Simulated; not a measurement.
# LuGa5Co: from the listed structure to its properties, part 2 of 2

The task, for LuGa5Co: relax cell and atoms and see whether it has a gap, which orbitals make up the states near it and how charge is shared.

DFT r2SCAN, scalar-relativistic, plane waves, PAW. Earlier steps stand in the parts before.

**4. Electronic structure at the relaxed geometry**

input.yaml

```yaml
crystal:
  lattice:
    - [4.1418505484, 0.0, 0.0]
    - [0.0, 4.1418505484, 0.0]
    - [0.0, 0.0, 6.6648697477]
  atoms:
    - { symbol: Lu, position: [0.0, 0.0, 0.0] }
    - { symbol: Ga, position: [0.0, 0.5, 0.308379065] }
    - { symbol: Ga, position: [0.0, 0.5, 0.691620935] }
    - { symbol: Ga, position: [0.5, 0.0, 0.308379065] }
    - { symbol: Ga, position: [0.5, 0.0, 0.691620935] }
    - { symbol: Ga, position: [0.5, 0.5, 0.0] }
    - { symbol: Co, position: [0.0, 0.0, 0.5] }
basis:
  ecutwfc: 500
kpoints:
  mp_grid: { grid: [8, 8, 6] }
  band_path:
    path:
      - [[0.0, 0.0, 0.0], [0.0, 0.5, 0.0], [0.5, 0.5, 0.0], [0.0, 0.0, 0.0], [0.0, 0.0, 0.5], [0.0, 0.5, 0.5], [0.5, 0.5, 0.5], [0.0, 0.0, 0.5]]
      - [[0.0, 0.5, 0.0], [0.0, 0.5, 0.5]]
      - [[0.5, 0.5, 0.0], [0.5, 0.5, 0.5]]
    npoints: 14
hamiltonian:
  xc: r2scan
scf:
  occupations: { method: gaussian, width: 0.1 }
  n_extra_bands: 17
output:
  forces: true
  stress: true
  eigenvalues: true
  populations: true
  dos: { projected: true, de: 0.02, nscf_kmesh: { grid: [12, 12, 9] } }
  bader: true
```

Command:

```console
$ dft run input.yaml --threads 4 --pin off --max-ram 10240MiB --backend cpu --events-out ev --progress --plain --runs-dir out
```

Standard output:

```text
Warning: RAYON_NUM_THREADS=4 ignored (pool sized by the plan → 4); use --threads N
Lu: projections on atomic orbitals take those of the free atom [Kr 4d10] 4f14 5s2 5p6 5d1 6s2, of charge +0.00 (hamiltonian.pseudopotentials.projection_atoms); the dataset's partial waves leave at most 5.1e-5 of an orbital's norm unspanned inside its sphere
scf.n_extra_bands = 17 over 54 filled bands (N_el = 107.0): the run solves 71 bands
Engine: dft, x86_64-unknown-linux-gnu
Pseudopotentials: kind: paw
Pseudopotential: Lu, paw, valence charge 25, recommended cutoff 500 eV (meta_gga), Lu.paw
Pseudopotential: Ga, paw, valence charge 13, recommended cutoff 500 eV (meta_gga), Ga.paw
Pseudopotential: Co, paw, valence charge 17, recommended cutoff 500 eV (meta_gga), Co.paw
Functional definition: r2SCAN
  parameter k0 = 0.174
  parameter k1 = 0.065
  parameter a1 = 4.9479
  exchange = r2scan_x(k0 = k0, k1 = k1, a1 = a1)
  correlation = r2scan_c
Crystal: 7 atoms, lattice volume = 114.335 Å³
Basis set: ecut = 500 eV, 2937 PW (Γ), exchange–correlation on 128×128×200 points (64 copies of the dense FFT grid, shifted against one another)
Bands: 71, of which v1, the nominal top of the filled ones, is band 54 counted from 1 (53 counted from 0)
Symmetry: 16 space group operations
Space group: P4/mmm (ITA 123), of the structure as read, at distance tolerance 4.9e-5 Å
k-points: 60 of 384
Non-local potential: Lu, projectors of the file, l = 0: 3, l = 1: 2, l = 2: 2, l = 3: 3
Non-local potential: Ga, projectors of the file, l = 0: 2, l = 1: 2, l = 2: 3, l = 3: 1
Non-local potential: Co, projectors of the file, l = 0: 3, l = 1: 2, l = 2: 3, l = 3: 1
PAW form: soft (Blöchl's): semilocal exchange-correlation on the pseudo side does not see the compensation charge
PAW frozen core: Lu, regenerated for the run's functional (the file was generated under x = pbe(κ = 0.804, μ = 0.2195149727645171), c = pbe(β = 0.06672455060314922))
PAW frozen core: Ga, regenerated for the run's functional (the file was generated under x = pbe(κ = 0.804, μ = 0.2195149727645171), c = pbe(β = 0.06672455060314922))
PAW frozen core: Co, regenerated for the run's functional (the file was generated under x = pbe(κ = 0.804, μ = 0.2195149727645171), c = pbe(β = 0.06672455060314922))
PAW one-centre angular grid: Lu, 974 points (default); XC on 160 Gauss nodes
PAW one-centre angular grid: Ga, 590 points (default); XC on 160 Gauss nodes
PAW one-centre angular grid: Co, 590 points (default); XC on 160 Gauss nodes
Initial density: superposition of atomic densities (neutral atoms: chi_scale 0, normalization atom), corrected by the library's trained network
Initial wavefunctions: pseudopotential atomic-orbital guess
Functional: x = r2scan, c = r2scan; τ floored in thin density (d = 2e-4 eV/Å³)
SCF iter   1: F=—  HF=-38829.604753 eV  |F-HF|=—  |Δ(HF+E_count)|=         —  Δρ=2.45e-2  dr2=6.52e-1  dr2_τ=7.04e-2  ethr=1.77e-3  ⟨swp⟩=5.7  Hψ=19151  notcnv=0  defer=49
preconditioner: auto → LDOS  [metal: Δε(μ)=0.070 eV  Ē_g=17.165 eV  σ=0.100 eV  W_gap=0.37  n_scr=36 (ndim 8)  ℏωp=34.2 eV  f_vac=0.011  D(μ)=1.32/eV (n_scr^D=2)  β→1.0]
SCF iter   2: F=—  HF=-38829.958886 eV  |F-HF|=—  |Δ(HF+E_count)|=   3.54e-1  Δρ=2.56e-2  dr2=5.24e-1  dr2_τ=1.99e-2  ethr=6.09e-4  ⟨swp⟩=3.2  Hψ=10344  notcnv=0  defer=619
SCF iter   3: F=—  HF=-38829.684847 eV  |F-HF|=—  |Δ(HF+E_count)|=   2.74e-1  Δρ=8.08e-3  dr2=4.85e-2  dr2_τ=2.84e-3  ethr=4.89e-4  ⟨swp⟩=3.0  Hψ=10695  notcnv=0  defer=613
SCF iter   4: F=—  HF=-38829.645526 eV  |F-HF|=—  |Δ(HF+E_count)|=   3.93e-2  Δρ=2.64e-3  dr2=6.15e-3  dr2_τ=2.03e-4  ethr=4.54e-5  ⟨swp⟩=3.1  Hψ=9950  notcnv=0  defer=613
SCF iter   5: F=—  HF=-38829.642814 eV  |F-HF|=—  |Δ(HF+E_count)|=   2.71e-3  Δρ=7.35e-4  dr2=5.06e-4  dr2_τ=3.25e-5  ethr=5.75e-6  ⟨swp⟩=2.9  Hψ=7743  notcnv=0  defer=613
SCF iter   6: F=—  HF=-38829.642798 eV  |F-HF|=—  |Δ(HF+E_count)|=   1.55e-5  Δρ=2.96e-4  dr2=8.20e-5  dr2_τ=2.79e-6  ethr=4.73e-7  ⟨swp⟩=2.9  Hψ=7451  notcnv=0  defer=613
SCF iter   7: F=—  HF=-38829.642827 eV  |F-HF|=—  |Δ(HF+E_count)|=   2.90e-5  Δρ=4.05e-4  dr2=1.38e-4  dr2_τ=6.66e-7  ethr=7.67e-8  ⟨swp⟩=2.2  Hψ=6807  notcnv=0  defer=613
SCF iter   8: F=—  HF=-38829.642819 eV  |F-HF|=—  |Δ(HF+E_count)|=   8.65e-6  Δρ=1.69e-4  dr2=2.49e-5  dr2_τ=1.18e-6  ethr=7.67e-8  ⟨swp⟩=2.0  Hψ=4410  notcnv=0  defer=613
SCF iter   9: F=—  HF=-38829.642817 eV  |F-HF|=—  |Δ(HF+E_count)|=   1.50e-6  Δρ=4.36e-5  dr2=1.74e-6  dr2_τ=5.62e-8  ethr=2.33e-8  ⟨swp⟩=2.0  Hψ=5309  notcnv=0  defer=613
SCF iter  10: F=-38829.642817 eV  HF=-38829.642817 eV  |F-HF|=4.50e-9  |Δ(HF+E_count)|=   1.14e-7  Δρ=4.21e-6  dr2=1.11e-8  dr2_τ=1.33e-9  ethr=9.35e-11  ⟨swp⟩=12.3  Hψ=32500  notcnv=0
SCF 1 converged in 10 iterations: F = -38829.642817 eV  dr2 = 1.11e-8
NSCF: frozen V_eff on 129 k-points
NSCF: frozen V_eff on 140 k-points
SCF converged after 10 iterations
Free energy (F): -38829.642817 eV
Harris-Foulkes:  -38829.642817 eV  (|F-HF|=4.50e-9)
Internal energy: -38829.634016 eV  (E = F + TS)
E sigma→0 (E₀):  -38829.638417 eV
Entropy (-TS):   -0.008801 eV (-1.257 meV/atom)
Fermi energy:    13.615726 eV
--- Per-component energies (eV) ---
  E_band       = -331.420128
  E_kinetic    = 1461.408106
  E_local      = -18562.841359  (includes V_loc(G=0)·N_el)
  E_nonlocal   = 3152.786354
  E_hartree    = 8328.344675
  E_xc         = -690.326647
  E_vxc        = -829.984493  (∫ρ·V_xc dr)
  E_paw        = -18918.870066  (= ΣΔE_a)
  E_vpaw       = -2257.018637  (= ΣTr[D̂ρ^β])
  E_aug_tail   = -0.000136  (compensation charges beyond the density's cutoff)
  E_vtau       = 47.549212  (kinetic-family band-sum trace: ∫τ·v_τ [+ j·A + Jᵃ·Aᵃ] dr)
  E_ewald      = -13597.251911
  E_core_change = -2.883032  (= ΣΔE_core)
  E_smearing   = -0.008801  (= −TS)
  E_closure    = -0.000000  (closes the sum)
  Σ components = -38829.642817   (vs F -38829.642817, Δ=0.00e0)
--- Forces (eV/Å), atoms counted from 1 ---
  atom   1  Lu     0.00000000     0.00000000     0.00000000
  atom   2  Ga     0.00000000     0.00000000    -0.00015084
  atom   3  Ga     0.00000000     0.00000000     0.00015084
  atom   4  Ga     0.00000000     0.00000000    -0.00015084
  atom   5  Ga     0.00000000     0.00000000     0.00015084
  atom   6  Ga     0.00000000     0.00000000     0.00000000
  atom   7  Co    -0.00000000     0.00000000     0.00000000
  max |Σ_I F_I| component: 2.08e-17 eV/Å
--- Stress (GPa, compression-positive) ---
       -0.022211       0.000000       0.000000
        0.000000      -0.022211       0.000000
        0.000000       0.000000      -0.017822
  P = ⅓ Tr σ = -0.0207 GPa (-0.207 kbar)
--- Band table (eV; the first three rows and the last of 60) ---
  k-point 0: bands = ["-84.5379", "-46.4327", "-46.4327", "-46.3385", "-44.0788", "-14.2030", "-14.1842", "-14.1842", "-2.1210", "-2.0542", "-2.0251", "-1.9925", "-1.9887", "-1.9710", "-1.9710", "-1.9602", "-1.9602", "-1.9287", "-1.8337", "-1.8219", "-1.8219", "-1.8134", "-1.8020", "-1.7669", "-1.7134", "-1.7059", "-1.7059", "-1.6834", "-1.6333", "-1.6333", "-1.5943", "-1.5827", "-1.5482", "1.8110", "5.3554", "5.7920", "8.4989", "8.6266", "8.6475", "8.6475", "8.6667", "8.6667", "8.6760", "8.6762", "10.7638", "10.7638", "11.1904", "11.1904", "11.2710", "11.5293", "12.1200", "13.3673", "14.3562", "14.3562", "15.0207", "15.3055", "15.4467", "15.8435", "15.8435", "16.5706", "17.3877", "18.7652", "19.2370", "19.4141", "19.4141", "20.3923", "20.3923", "22.0954", "22.8220", "23.8764", "24.0532"]
  k-point 1: bands = ["-84.5379", "-46.4327", "-46.4327", "-46.3385", "-44.0788", "-14.2032", "-14.1842", "-14.1842", "-2.1122", "-2.0508", "-2.0157", "-2.0157", "-2.0131", "-1.9932", "-1.9906", "-1.9387", "-1.9056", "-1.9056", "-1.8325", "-1.8249", "-1.8229", "-1.8229", "-1.8193", "-1.7489", "-1.7139", "-1.7037", "-1.7037", "-1.6903", "-1.6445", "-1.6445", "-1.5943", "-1.5827", "-1.5414", "1.9178", "4.4555", "6.8368", "8.4903", "8.6478", "8.6478", "8.6667", "8.6667", "8.6729", "8.6762", "8.6773", "10.7868", "10.7868", "11.1841", "11.1841", "11.1933", "11.2659", "12.1203", "13.6347", "13.8910", "14.1331", "14.1331", "15.6703", "15.8718", "16.2217", "16.2217", "16.5689", "17.9699", "18.7727", "18.9261", "19.0742", "19.0742", "20.8537", "20.8537", "20.9744", "22.7083", "22.7083", "23.3495"]
  k-point 2: bands = ["-84.5379", "-46.4327", "-46.4327", "-46.3385", "-44.0787", "-14.2036", "-14.1842", "-14.1842", "-2.0901", "-2.0482", "-2.0482", "-2.0421", "-2.0044", "-1.9920", "-1.9820", "-1.9576", "-1.8570", "-1.8570", "-1.8564", "-1.8393", "-1.8302", "-1.8128", "-1.8128", "-1.7281", "-1.7148", "-1.7036", "-1.7036", "-1.7004", "-1.6707", "-1.6707", "-1.5943", "-1.5827", "-1.5302", "2.2335", "3.5445", "8.1502", "8.4807", "8.6482", "8.6482", "8.6668", "8.6668", "8.6761", "8.6968", "8.7682", "10.7331", "10.8406", "10.8406", "10.8591", "11.1635", "11.1635", "12.1210", "12.8776", "13.8280", "13.8280", "13.9737", "16.1816", "16.4330", "16.5656", "16.8875", "16.8875", "17.6625", "18.6096", "18.8200", "18.8200", "19.2974", "20.1842", "20.6751", "20.6751", "22.4060", "22.4060", "23.2970"]
  k-point 59: bands = ["-84.5379", "-46.4331", "-46.4331", "-46.3384", "-44.0770", "-14.2359", "-14.2359", "-14.1899", "-2.0326", "-2.0326", "-2.0080", "-1.9770", "-1.9318", "-1.9318", "-1.9059", "-1.8929", "-1.8877", "-1.8877", "-1.8609", "-1.8405", "-1.8405", "-1.8296", "-1.8194", "-1.8037", "-1.8037", "-1.7905", "-1.7250", "-1.6992", "-1.6992", "-1.6544", "-1.6390", "-1.5814", "-1.5814", "6.2096", "6.2096", "6.3377", "7.5669", "7.5669", "8.2108", "8.3484", "8.6640", "8.6640", "8.6802", "8.6933", "8.6933", "8.7173", "8.8787", "9.5168", "11.8950", "11.9480", "11.9480", "12.2256", "12.3660", "12.3660", "12.5834", "14.6779", "16.4127", "16.4127", "16.9753", "17.0496", "17.8483", "20.0191", "20.0392", "20.9856", "21.5010", "21.5010", "23.6009", "24.0597", "24.6953", "24.7635", "24.7635"]
--- Löwdin populations: 7 sites ---
  site symbol       q [e]
     0     Lu     24.8393
     1     Ga     13.0991
     2     Ga     13.0991
     3     Ga     13.0991
     4     Ga     13.0991
     5     Ga     13.0857
     6     Co     16.4733
  spilling = 0.001920 (of n_electrons = 107.000000)
--- Bader charges: 7 sites ---
  site symbol  charge [e]  shift [e]
     0     Lu      1.4471     0.0000
     1     Ga     -0.0831     0.0002
     2     Ga     -0.0831     0.0002
     3     Ga     -0.0831     0.0002
     4     Ga     -0.0831     0.0002
     5     Ga     -0.5458     0.0000
     6     Co     -0.5691     0.0007
  estimated error of the sums over rays = 9.3e-4 e
```

It took 89 s on 4 threads of AMD EPYC 7R43 (Zen 3), shared host; peak memory 1.4 GiB.

By site:

```tsv
atom	Löwdin electrons	Bader charge (e)	Bader volume (Å³)
Lu1	24.84	+1.45	14.1
Ga2	13.10	-0.08	16.8
Ga3	13.10	-0.08	16.8
Ga4	13.10	-0.08	16.8
Ga5	13.10	-0.08	16.8
Ga6	13.09	-0.55	19.2
Co7	16.47	-0.57	13.7
```

The Löwdin counts miss 0.21 of the 107 electrons, which the atomic orbitals do not span, so they are no charges.

From bands.tsv, the levels nearest the Fermi level at the path's corners, in eV from the Fermi level:

```tsv
point	band 50	band 51	band 52	band 53	band 54	band 55	band 56	band 57
Γ	-2.09	-1.50	-0.25	0.74	0.74	1.41	1.69	1.83
X	-1.53	-1.37	-1.05	0.08	1.25	1.59	2.03	2.73
M	-2.94	-2.73	-1.73	-1.45	-0.94	-0.94	0.28	2.47
Γ	-2.09	-1.50	-0.25	0.74	0.74	1.41	1.69	1.83
Z	-2.47	-1.49	-1.03	0.09	0.09	0.47	2.77	2.95
R	-1.95	-1.59	-1.44	-0.80	0.44	0.47	1.63	2.23
A	-1.67	-1.67	-1.39	-1.25	-1.25	-1.03	1.06	2.80
Z	-2.47	-1.49	-1.03	0.09	0.09	0.47	2.77	2.95
X	-1.53	-1.37	-1.05	0.08	1.25	1.59	2.03	2.73
R	-1.95	-1.59	-1.44	-0.80	0.44	0.47	1.63	2.23
M	-2.94	-2.73	-1.73	-1.45	-0.94	-0.94	0.28	2.47
A	-1.67	-1.67	-1.39	-1.25	-1.25	-1.03	1.06	2.80
```

Counts of states by energy window (eV from the Fermi level), total and by projection:

```csv
from,to,total,Lu 5d,Lu 4f,Ga 4s,Ga 4p,Co 3d
-8,-7,1.75,0.18,0.00,0.84,0.61,0.04
-7,-6,1.61,0.15,0.02,0.69,0.60,0.07
-6,-5,6.41,0.21,4.48,0.81,0.68,0.16
-5,-4,11.04,0.18,9.40,0.42,0.77,0.19
-4,-3,2.70,0.22,0.04,0.30,1.40,0.62
-3,-2,5.69,0.59,0.01,0.20,2.34,2.41
-2,-1,5.53,0.57,0.01,0.12,1.27,3.43
-1,0,2.63,0.36,0.00,0.14,0.93,1.12
0,1,2.49,0.36,0.01,0.36,1.08,0.58
1,2,2.57,0.42,0.00,0.46,1.12,0.43
2,3,2.85,0.69,0.00,0.48,1.11,0.28
3,4,4.17,1.34,0.00,0.64,1.49,0.23
4,5,4.17,1.36,0.00,0.66,1.45,0.11
5,6,3.63,0.71,0.00,0.48,1.75,0.07
```

Below -8 eV lie 70 or so more states.

**5. What came out**

What follows sums up all 2 parts. Changes of volume or cell count from the first structure of part 1.

| quantity | value |
| --- | --- |
| relaxed cell | a = 4.142 Å, b = 4.142 Å, c = 6.665 Å, α = 90.00°, β = 90.00°, γ = 90.00° |
| space group (0.01 Å) | P4/mmm (No. 123) |
| volume | 16.33 Å³/atom |
| gap | none (metal) |
| states at the Fermi level | 1.83 per eV per cell |
| Bader charges | Lu +1.45, Ga -0.55 to -0.08, Co -0.57 e |

Relaxation lowered the volume by 4.2 %. Against the measured lattice constant a of LuGa5Co, 4.184 Å (quoted in “Single Crystal Growth, Transport, and Electronic Band Structure of YCoGa5”, 2013, arxiv:1307.3643), the calculated 4.142 Å is off by -1.0 %. Measured lattice constant c of LuGa5Co: 6.718 Å (quoted in “Single Crystal Growth, Transport, and Electronic Band Structure of YCoGa5”, 2013, arxiv:1307.3643). This calculation gives 6.665 Å (-0.8 %). That is the cell relaxed with r2SCAN, without thermal expansion or zero-point motion. Bands cross the Fermi level: a metal at this level of theory. Of the projected weight within 0.25 eV of the Fermi level, the largest part is Ga 4p (44 %) and Co 3d (30 %). Bader charges reach 1.4 e, so charge transfer in this metal is strong. These runs have no spin-orbit coupling; with Lu it would split and shift bands. Spin polarisation is off in the runs that give these values; a magnetic solution could lie lower.
